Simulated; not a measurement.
# C₃H₈O₂Si: single points with varied inputs

How do the results and run time of C₃H₈O₂Si respond when the settings are drawn wide?

The runs use an electronic-structure code, Gaussian basis; the settings change from run to run.

### Step 1. The geometry

The structure was relaxed beforehand with PBE0-D4 in a triple-zeta def2 set.

SMILES `CC(C)O[Si]O`, 14 atoms, charge 0, spin multiplicity 1.

Atoms are counted from 1 here; the program's logs count them from 0.

Bond lengths: C1–C2 1.513 Å, C1–H7 1.092 Å, C1–H8 1.093 Å, C1–H9 1.092 Å, C2–C3 1.513 Å, C2–O4 1.425 Å, C2–H10 1.101 Å, C3–H11 1.092 Å, C3–H12 1.093 Å, C3–H13 1.092 Å, O4–Si5 1.655 Å, Si5–O6 1.645 Å, O6–H14 0.963 Å. Angles: C2–C1–H7 110.7°, C2–C1–H8 110.2°, C2–C1–H9 110.6°, H7–C1–H8 108.3°, H7–C1–H9 108.4°, H8–C1–H9 108.5°, C1–C2–C3 112.6°, C1–C2–O4 108.7°, C1–C2–H10 108.9°, C3–C2–O4 108.7°, C3–C2–H10 108.9°, O4–C2–H10 109.0°, C2–C3–H11 110.6°, C2–C3–H12 110.2°, C2–C3–H13 110.7°, H11–C3–H12 108.5°, H11–C3–H13 108.4°, H12–C3–H13 108.3° and more.

### Step 2. LC-wPBE/aug-cc-pVDZ

Set apart from the defaults: a grid of angular degree 11, the search for lower states set to off.

Input file in.yaml:

```yaml
crystal:
  periodic: [false, false, false]
  atoms:
    - {symbol: C, position_ang: [-0.334417, -1.256205, -0.992443]}
    - {symbol: C, position_ang: [0.084866, -0.476456, 0.234972]}
    - {symbol: C, position_ang: [1.582183, -0.269908, 0.310658]}
    - {symbol: O, position_ang: [-0.551700, 0.798168, 0.206540]}
    - {symbol: Si, position_ang: [-1.610664, 1.323385, 1.365381]}
    - {symbol: O, position_ang: [-1.966304, 2.812153, 0.762242]}
    - {symbol: H, position_ang: [-1.417290, -1.393529, -1.011809]}
    - {symbol: H, position_ang: [-0.039924, -0.720050, -1.897953]}
    - {symbol: H, position_ang: [0.138435, -2.240904, -1.003023]}
    - {symbol: H, position_ang: [-0.245114, -1.021191, 1.132612]}
    - {symbol: H, position_ang: [2.102598, -1.230130, 0.332496]}
    - {symbol: H, position_ang: [1.929092, 0.293155, -0.559257]}
    - {symbol: H, position_ang: [1.850369, 0.288106, 1.209847]}
    - {symbol: H, position_ang: [-1.535233, 3.064204, -0.061664]}
basis:
  gaussian: {orbitals: aug-cc-pVDZ, final_grid: {core_spheres: 5, valence_spheres: 4, degree: 11}}
hamiltonian: {xc: {name: LC-wPBE}}
scf: {lower_state_search: off}
output: {forces: true}
```

Started as:

```bash
$ dft run in.yaml --threads 4 --pin off --events-out ev --progress --plain --max-ram 11315MiB
```

The program printed, shortened:

```text
Functional definition: LC-wPBE
  name "LC-wPBE"
  cite "Vydrov & Scuseria, J. Chem. Phys. 125, 234109 (2006) doi:10.1063/1.2409292"
  cite "Heyd & Scuseria, J. Chem. Phys. 120, 7274 (2004) doi:10.1063/1.1668634"
  cite "Ernzerhof & Perdew, J. Chem. Phys. 109, 3313 (1998) doi:10.1063/1.476928"
  cite "Perdew, Burke & Ernzerhof, Phys. Rev. Lett. 77, 3865 (1996) doi:10.1103/PhysRevLett.77.3865"
  parent pbe
[...]
1879 factors; their error is unknown
1035 factors; integrals over basis functions are off by at most 1.0e-5 eV
[...]
mean field -15208.63895880 eV, -558.9071729501 hartree, gradient 6.0e-6 eV, S^2 0.000000; 0 other end points of the search recorded, 0 dependent functions left out
[...]
reference -15208.63895881 eV, -558.9071729504 hartree; 28, 28 occupied and 186, 186 virtual orbitals, 1879 factors
Total energy: -15208.63895881 eV, -558.9071729504 hartree
Atom 0 at    -0.334417    -1.256205    -0.992443 Å, force     0.038911    -0.014438     0.070866 eV/Å
Atom 1 at     0.084866    -0.476456     0.234972 Å, force     0.059241    -0.044975    -0.053159 eV/Å
Atom 2 at     1.582183    -0.269908     0.310658 Å, force    -0.053493    -0.061939     0.008278 eV/Å
Atom 3 at    -0.551700     0.798168     0.206540 Å, force     0.604237    -0.087020    -0.822378 eV/Å
Atom 4 at    -1.610664     1.323385     1.365381 Å, force    -0.372530    -0.856853     1.195819 eV/Å
Atom 5 at    -1.966304     2.812153     0.762242 Å, force    -0.346094     1.065718    -0.297797 eV/Å
Atom 6 at    -1.417290    -1.393529    -1.011809 Å, force    -0.168432    -0.004057     0.011450 eV/Å
Atom 7 at    -0.039924    -0.720050    -1.897953 Å, force     0.037410     0.098700    -0.132149 eV/Å
Atom 8 at     0.138435    -2.240904    -1.003023 Å, force     0.057001    -0.128233     0.019472 eV/Å
Atom 9 at    -0.245114    -1.021191     1.132612 Å, force    -0.046774    -0.058751     0.113391 eV/Å
Atom 10 at     2.102598    -1.230130     0.332496 Å, force     0.052239    -0.130722     0.016205 eV/Å
Atom 11 at     1.929092     0.293155    -0.559257 Å, force     0.039169     0.099463    -0.130887 eV/Å
Atom 12 at     1.850369     0.288106     1.209847 Å, force     0.019983     0.092903     0.139651 eV/Å
Atom 13 at    -1.535233     3.064204    -0.061664 Å, force     0.079132     0.030203    -0.138764 eV/Å
Dipole moment:     0.325906    -0.269163    -0.275351 e Å
Checks for a lower state left out: stability, starts, cluster_reference, orbital_swaps, neighbouring_geometries, increment
```

Run time: 2.4 s. Hardware: 4 threads of Arm Neoverse V2, shared host.

Largest force 1.518 eV/Å, dipole 2.42 D.

### Step 3. HSE06/cc-pVTZ

Options: charge +1, multiplicity 2, D3(BJ) dispersion.

Changes to in.yaml since step 2:

```diff
@@ -18,5 +18,5 @@
 basis:
-  gaussian: {orbitals: aug-cc-pVDZ, final_grid: {core_spheres: 5, valence_spheres: 4, degree: 11}}
-hamiltonian: {xc: {name: LC-wPBE}}
-scf: {lower_state_search: off}
-output: {forces: true}
+  gaussian: {orbitals: cc-pVTZ}
+total_charge: 1
+magnetization: {spin_polarized: true, initial_magnetization: 1}
+hamiltonian: {xc: {name: HSE06}, dispersion: d3bj}
```

Same command.

The program printed, shortened:

```text
Functional definition: HSE06
  name "HSE06"
  cite "Heyd, Scuseria & Ernzerhof, J. Chem. Phys. 118, 8207 (2003) doi:10.1063/1.1564060"
  cite "Krukau, Vydrov, Izmaylov & Scuseria, J. Chem. Phys. 125, 224106 (2006) doi:10.1063/1.2404663"
  cite "Heyd & Scuseria, J. Chem. Phys. 120, 7274 (2004) doi:10.1063/1.1668634"
  cite "Ernzerhof & Perdew, J. Chem. Phys. 109, 3313 (1998) doi:10.1063/1.476928"
  cite "Perdew, Burke & Ernzerhof, Phys. Rev. Lett. 77, 3865 (1996) doi:10.1103/PhysRevLett.77.3865"
  parent pbe
[...]
  # The whole range is PBE's own exchange, as in plane waves. The composition of these papers is wPBEh.
[...]
1617 factors; their error is unknown
123 factors; integrals over basis functions are off by at most 3.6e-7 eV
[...]
mean field -15196.72373178 eV, -558.4692964335 hartree, gradient 6.5e-5 eV, S^2 0.756453; 3 other end points of the search recorded, 0 dependent functions left out
reference -15196.72377506 eV, -558.4692980241 hartree; 28, 27 occupied and 268, 269 virtual orbitals, 1617 factors
Total energy: -15196.92845458 eV, -558.4768198578 hartree
```

Wall time 13 s (4 threads of Arm Neoverse V2, shared host); peak memory 1.2 GiB.

⟨S²⟩ 0.756.

### Step 4. B2PLYP/6-31G

Set apart from the defaults: charge +1, multiplicity 2, coordinates scaled by 0.96.

Input file in.yaml:

```yaml
crystal:
  periodic: [false, false, false]
  atoms:
    - {symbol: C, position_ang: [-0.321041, -1.205957, -0.952745]}
    - {symbol: C, position_ang: [0.081472, -0.457398, 0.225573]}
    - {symbol: C, position_ang: [1.518896, -0.259111, 0.298232]}
    - {symbol: O, position_ang: [-0.529632, 0.766241, 0.198278]}
    - {symbol: Si, position_ang: [-1.546237, 1.270449, 1.310765]}
    - {symbol: O, position_ang: [-1.887651, 2.699667, 0.731752]}
    - {symbol: H, position_ang: [-1.360599, -1.337788, -0.971336]}
    - {symbol: H, position_ang: [-0.038327, -0.691248, -1.822035]}
    - {symbol: H, position_ang: [0.132898, -2.151268, -0.962902]}
    - {symbol: H, position_ang: [-0.235309, -0.980344, 1.087308]}
    - {symbol: H, position_ang: [2.018494, -1.180924, 0.319196]}
    - {symbol: H, position_ang: [1.851928, 0.281428, -0.536887]}
    - {symbol: H, position_ang: [1.776355, 0.276582, 1.161453]}
    - {symbol: H, position_ang: [-1.473824, 2.941636, -0.059197]}
basis:
  gaussian: {orbitals: 6-31G}
total_charge: 1
magnetization: {spin_polarized: true, initial_magnetization: 1}
hamiltonian: {xc: {name: B2PLYP}}
output: {forces: true}
```

Launched as before.

The program printed, shortened:

```text
Functional definition: B2PLYP
  name "B2PLYP"
  cite "Grimme, J. Chem. Phys. 124, 034108 (2006) doi:10.1063/1.2148954"
  cite "Becke, Phys. Rev. A 38, 3098 (1988) doi:10.1103/PhysRevA.38.3098"
  cite "Lee, Yang & Parr, Phys. Rev. B 37, 785 (1988) doi:10.1103/PhysRevB.37.785"
[...]
927 factors; integrals over basis functions are off by at most 3.1e-4 eV
[...]
mean field -15181.82857990 eV, -557.9219096985 hartree, gradient 3.5e-6 eV, S^2 0.756737; 2 other end points of the search recorded, 0 dependent functions left out
10 core orbitals not correlated: weight in the atoms' cores, before any rotation towards them, 1.000 or more for the frozen orbitals, at most 0.000 for the correlated occupied ones
reference -15181.82872497 eV, -557.9219150296 hartree; 18, 17 occupied and 46, 47 virtual orbitals, 927 factors
second order -18.80710914 eV of doubles, -0.00000000 eV of singles
[...]
Atom 4 at    -1.546237     1.270449     1.310765 Å, force    -1.943620    -0.731839     3.408863 eV/Å
Atom 5 at    -1.887651     2.699667     0.731752 Å, force    -2.347844     2.481786     1.573161 eV/Å
Atom 6 at    -1.360599    -1.337788    -0.971336 Å, force    -1.836966    -0.364502    -0.166245 eV/Å
Atom 7 at    -0.038327    -0.691248    -1.822035 Å, force     0.482449     0.780290    -1.520826 eV/Å
Atom 8 at     0.132898    -2.151268    -0.962902 Å, force     0.713108    -1.562457    -0.049211 eV/Å
Atom 9 at    -0.235309    -0.980344     1.087308 Å, force    -0.448118    -0.864906     1.313976 eV/Å
Atom 10 at     2.018494    -1.180924     0.319196 Å, force     0.857102    -1.488364     0.048786 eV/Å
Atom 11 at     1.851928     0.281428    -0.536887 Å, force     0.656216     0.869593    -1.402796 eV/Å
Atom 12 at     1.776355     0.276582     1.161453 Å, force     0.638325     0.909403     1.516627 eV/Å
Atom 13 at    -1.473824     2.941636    -0.059197 Å, force     0.989332     1.739973    -2.769129 eV/Å
Dipole moment:    -0.307945    -0.009646     0.459955 e Å
```

It took 6.5 s on 4 threads of Arm Neoverse V2, shared host.

Largest force 3.992 eV/Å, ⟨S²⟩ 0.757.

### Step 5. r2SCAN/aug-cc-pVDZ

Set apart from the defaults: finite nuclei.

Input file in.yaml:

```yaml
crystal:
  periodic: [false, false, false]
  atoms:
    - {symbol: C, position_ang: [-0.334417, -1.256205, -0.992443]}
    - {symbol: C, position_ang: [0.084866, -0.476456, 0.234972]}
    - {symbol: C, position_ang: [1.582183, -0.269908, 0.310658]}
    - {symbol: O, position_ang: [-0.551700, 0.798168, 0.206540]}
    - {symbol: Si, position_ang: [-1.610664, 1.323385, 1.365381]}
    - {symbol: O, position_ang: [-1.966304, 2.812153, 0.762242]}
    - {symbol: H, position_ang: [-1.417290, -1.393529, -1.011809]}
    - {symbol: H, position_ang: [-0.039924, -0.720050, -1.897953]}
    - {symbol: H, position_ang: [0.138435, -2.240904, -1.003023]}
    - {symbol: H, position_ang: [-0.245114, -1.021191, 1.132612]}
    - {symbol: H, position_ang: [2.102598, -1.230130, 0.332496]}
    - {symbol: H, position_ang: [1.929092, 0.293155, -0.559257]}
    - {symbol: H, position_ang: [1.850369, 0.288106, 1.209847]}
    - {symbol: H, position_ang: [-1.535233, 3.064204, -0.061664]}
basis:
  gaussian: {orbitals: aug-cc-pVDZ, nuclear_model: gaussian}
hamiltonian: {xc: {name: r2SCAN}}
output: {forces: true}
```

Launched as before.

The program printed, shortened:

```text
Functional definition: r2SCAN
  name "r2SCAN"
  cite "Furness, Kaplan, Ning, Perdew & Sun, J. Phys. Chem. Lett. 11, 8208 (2020) doi:10.1021/acs.jpclett.0c02405"
  cite "Furness, Kaplan, Ning, Perdew & Sun, J. Phys. Chem. Lett. 11, 9248 (2020) doi:10.1021/acs.jpclett.0c03077"
  parent r2scan
[...]
1879 factors; their error is unknown
[...]
mean field -15210.84299026 eV, -558.9881696125 hartree, gradient 1.8e-5 eV, S^2 0.000000; 0 other end points of the search recorded, 0 dependent functions left out
[...]
reference -15210.84302302 eV, -558.9881708163 hartree; 28, 28 occupied and 186, 186 virtual orbitals, 1879 factors
Total energy: -15210.84302302 eV, -558.9881708163 hartree
Atom 0 at    -0.334417    -1.256205    -0.992443 Å, force    -0.033175     0.010243    -0.020219 eV/Å
Atom 1 at     0.084866    -0.476456     0.234972 Å, force     0.166276    -0.328519     0.004170 eV/Å
[...]
Atom 4 at    -1.610664     1.323385     1.365381 Å, force    -0.567486    -0.832981     1.463724 eV/Å
Atom 5 at    -1.966304     2.812153     0.762242 Å, force    -0.397643     1.149020    -0.284508 eV/Å
Atom 6 at    -1.417290    -1.393529    -1.011809 Å, force    -0.222900    -0.026343     0.000211 eV/Å
Atom 7 at    -0.039924    -0.720050    -1.897953 Å, force     0.064233     0.112584    -0.192405 eV/Å
Atom 8 at     0.138435    -2.240904    -1.003023 Å, force     0.104191    -0.200233     0.011885 eV/Å
Atom 9 at    -0.245114    -1.021191     1.132612 Å, force    -0.076791    -0.108912     0.195316 eV/Å
Atom 10 at     2.102598    -1.230130     0.332496 Å, force     0.093484    -0.205694     0.004611 eV/Å
Atom 11 at     1.929092     0.293155    -0.559257 Å, force     0.074256     0.117694    -0.185595 eV/Å
Atom 12 at     1.850369     0.288106     1.209847 Å, force     0.050754     0.114485     0.186283 eV/Å
Atom 13 at    -1.535233     3.064204    -0.061664 Å, force     0.125453     0.069000    -0.236552 eV/Å
Dipole moment:     0.325946    -0.257174    -0.284477 e Å
```

It took 6.5 s on 4 threads of Arm Neoverse V2, shared host.

Largest force 1.777 eV/Å, dipole 2.42 D.

[end of part 1 of 2]
